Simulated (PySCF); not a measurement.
**CaH (SMILES [CaH]) at U-revPBE/def2-TZVPP**

What is the energy change on altering one bond length of CaH at U-revPBE/def2-TZVPP? The job is set up through a Python script.

The calculation is run with PySCF 2.14.0.

2 further runs of the same task are left out: 2 set aside as unsound or not needed. Runs told in other sessions of the task aren't counted.

### 1 The structure to begin with

The species is CaH (2 atoms), meant as a doublet with charge 0. As SMILES, `[CaH]`. The shape comes from GFN2-xTB, which is rough for such elements, and wasn't checked as a minimum.

Bond lengths: Ca1–H2 2.030 Å.

### 2 A single-point energy at U-revPBE/def2-TZVPP

calc.py reads:

```python
# CaH
from pyscf import gto, dft

mol = gto.Mole()
mol.atom = [
    ('Ca', (0.000000, 0.000000, 0.000000)),
    ('H', (0.000000, 0.000000, 2.029880)),
]
mol.charge = 0
mol.spin = 1
mol.basis = 'def2-tzvpp'
mol.max_memory = 1860
mol.verbose = 4
mol.build()

mf = dft.UKS(mol, xc='revpbe')
mf.conv_tol = 1e-10
mf.grids.level = 5
mf.kernel()
if not mf.converged:
    mf = mf.newton().run(mf.mo_coeff, mf.mo_occ)

e_final = mf.e_tot
print('E(%s) = %.9f' % ('REVPBE', e_final))
```

The run is started by

```bash
OMP_NUM_THREADS=1 python calc.py
```

Standard output:

```text
PySCF version 2.14.0

[INPUT] num. atoms = 2
[INPUT] num. electrons = 21
[INPUT] charge = 0
[INPUT] spin (= nelec alpha-beta = 2S) = 1
[INPUT] symmetry False subgroup None
[INPUT] Mole.unit = angstrom
[INPUT] Symbol           X                Y                Z      unit          X                Y                Z       unit  Magmom
[INPUT]  1 Ca     0.000000000000   0.000000000000   0.000000000000 AA    0.000000000000   0.000000000000   0.000000000000 Bohr   0.0
[INPUT]  2 H      0.000000000000   0.000000000000   2.029880000000 AA    0.000000000000   0.000000000000   3.835917265732 Bohr   0.0

nuclear repulsion = 5.21387678995803
number of shells = 20
number of NR pGTOs = 89
number of NR cGTOs = 50
basis = def2-tzvpp
ecp = {}

******** <class 'pyscf.dft.uks.UKS'> ********
method = UKS
initial guess = minao
damping factor = 0
level_shift factor = 0
DIIS = <class 'pyscf.scf.diis.CDIIS'>
diis_start_cycle = 1
diis_space = 8
diis_damp = 0
SCF conv_tol = 1e-10
SCF conv_tol_grad = None
SCF max_cycles = 50
direct_scf = True
direct_scf_tol = 1e-13
number electrons alpha = 11  beta = 10
XC library pyscf.dft.libxc version 7.0.0
    S. Lehtola, C. Steigemann, M. J.T. Oliveira, and M. A.L. Marques.,  SoftwareX 7, 1–5 (2018)
XC functionals = revpbe
    Y. Zhang and W. Yang.,  Phys. Rev. Lett. 80, 890 (1998)
    J. P. Perdew, K. Burke, and M. Ernzerhof.,  Phys. Rev. Lett. 77, 3865 (1996)
    J. P. Perdew, K. Burke, and M. Ernzerhof.,  Phys. Rev. Lett. 78, 1396 (1997)
radial grids:
    Treutler-Ahlrichs [JCP 102, 346 (1995); DOI:10.1063/1.469408] (M4) radial grids

becke partition: Becke, JCP 88, 2547 (1988); DOI:10.1063/1.454033
pruning grids: <function nwchem_prune>
grids dens level: 5
symmetrized grids: False
atomic radii adjust function: <function treutler_atomic_radii_adjust>
small_rho_cutoff = 0
Set gradient conv threshold to 1e-05
tot grids = 68280
init E= -677.909843041387
[... the frontier-level lines of each cycle are left out ...]


cycle= 1 E= -677.996800492246  delta_E= -0.087  |g|= 0.157  |ddm|= 1.01
cycle= 2 E= -677.916212890763  delta_E= 0.0806  |g|= 0.28  |ddm|= 0.888
cycle= 3 E= -678.024587265436  delta_E= -0.108  |g|= 0.0362  |ddm|= 0.647
cycle= 4 E= -678.025444560953  delta_E= -0.000857  |g|= 0.0137  |ddm|= 0.0761
cycle= 5 E= -678.025689323062  delta_E= -0.000245  |g|= 0.00168  |ddm|= 0.0348
cycle= 6 E= -678.025698896305  delta_E= -9.57e-06  |g|= 0.00102  |ddm|= 0.00971
cycle= 7 E= -678.025700580177  delta_E= -1.68e-06  |g|= 0.000358  |ddm|= 0.00469
cycle= 8 E= -678.025700707707  delta_E= -1.28e-07  |g|= 3.68e-05  |ddm|= 0.00131
cycle= 9 E= -678.025700709729  delta_E= -2.02e-09  |g|= 9.79e-06  |ddm|= 0.000194
cycle= 10 E= -678.025700709863  delta_E= -1.34e-10  |g|= 2.59e-06  |ddm|= 3.87e-05
cycle= 11 E= -678.025700709869  delta_E= -6.03e-12  |g|= 2.01e-07  |ddm|= 8.04e-06
Extra cycle  E= -678.025700709872  delta_E= -2.96e-12  |g|= 1.06e-07  |ddm|= 1.26e-06
converged SCF energy = -678.025700709872  <S^2> = 0.75087643  2S+1 = 2.0008762
E(REVPBE) = -678.025700710
```

It took 3.6 s on 1 thread of Arm Neoverse V2, shared host; peak memory 0.26 GiB.

### 3 The distorted shape, same level

run.py reads:

```python
from pyscf import gto, dft

system = gto.M(
    atom='''
Ca     0.000000     0.000000    -1.917921
H      0.000000     0.000000     3.835917
''',
    charge=0,
    basis='def2-tzvpp',
    unit='bohr',
    max_memory=1860,
    spin=1,
    verbose=3,
)

ks = dft.UKS(system)
ks.xc = 'revpbe'
ks.conv_tol = 1e-10
ks.grids.level = 5
ks.kernel()
if not ks.converged:
    ks = ks.newton().run(ks.mo_coeff, ks.mo_occ)

energy = ks.e_tot
print(f'total energy: {energy:.8f} hartree')
```

The run is started by

```bash
OMP_NUM_THREADS=1 python run.py
```

Standard output:

```text
WARN: HOMO -0.126998867669189 >= LUMO -0.126998867669186

converged SCF energy = -677.98324532417  <S^2> = 0.77026044  2S+1 = 2.0201588
total energy: -677.98324532 hartree
```

Run time: 4.8 s. Hardware: 1 thread of Arm Neoverse V2, shared host; peak memory 0.26 GiB.

### 4 Outcome

Level: U-revPBE/def2-TZVPP.

| quantity | value |
| --- | --- |
| first shape: total energy | -678.02570 Eh |
| first shape: dipole moment | 2.43 D |
| first shape: HOMO energy (highest over α and β) | -3.42 eV |
| first shape: LUMO energy (lowest over α and β) | -2.59 eV |
| first shape: ⟨S²⟩ | 0.751 |
| distorted shape: total energy | -677.98325 Eh |
| distorted shape: dipole moment | 4.38 D |
| distorted shape: HOMO energy (highest over α and β) | -4.01 eV |
| distorted shape: LUMO energy (lowest over α and β) | -3.10 eV |
| distorted shape: ⟨S²⟩ | 0.770 |
| energy change with the Ca1–H2 bond stretched from 2.030 to 3.045 Å | 1.155 eV |

With the Ca1–H2 bond stretched from 2.030 to 3.045 Å the energy rises by 1.16 eV (27 kcal/mol). The first shape isn't relaxed at this level, so the change isn't measured from a minimum.
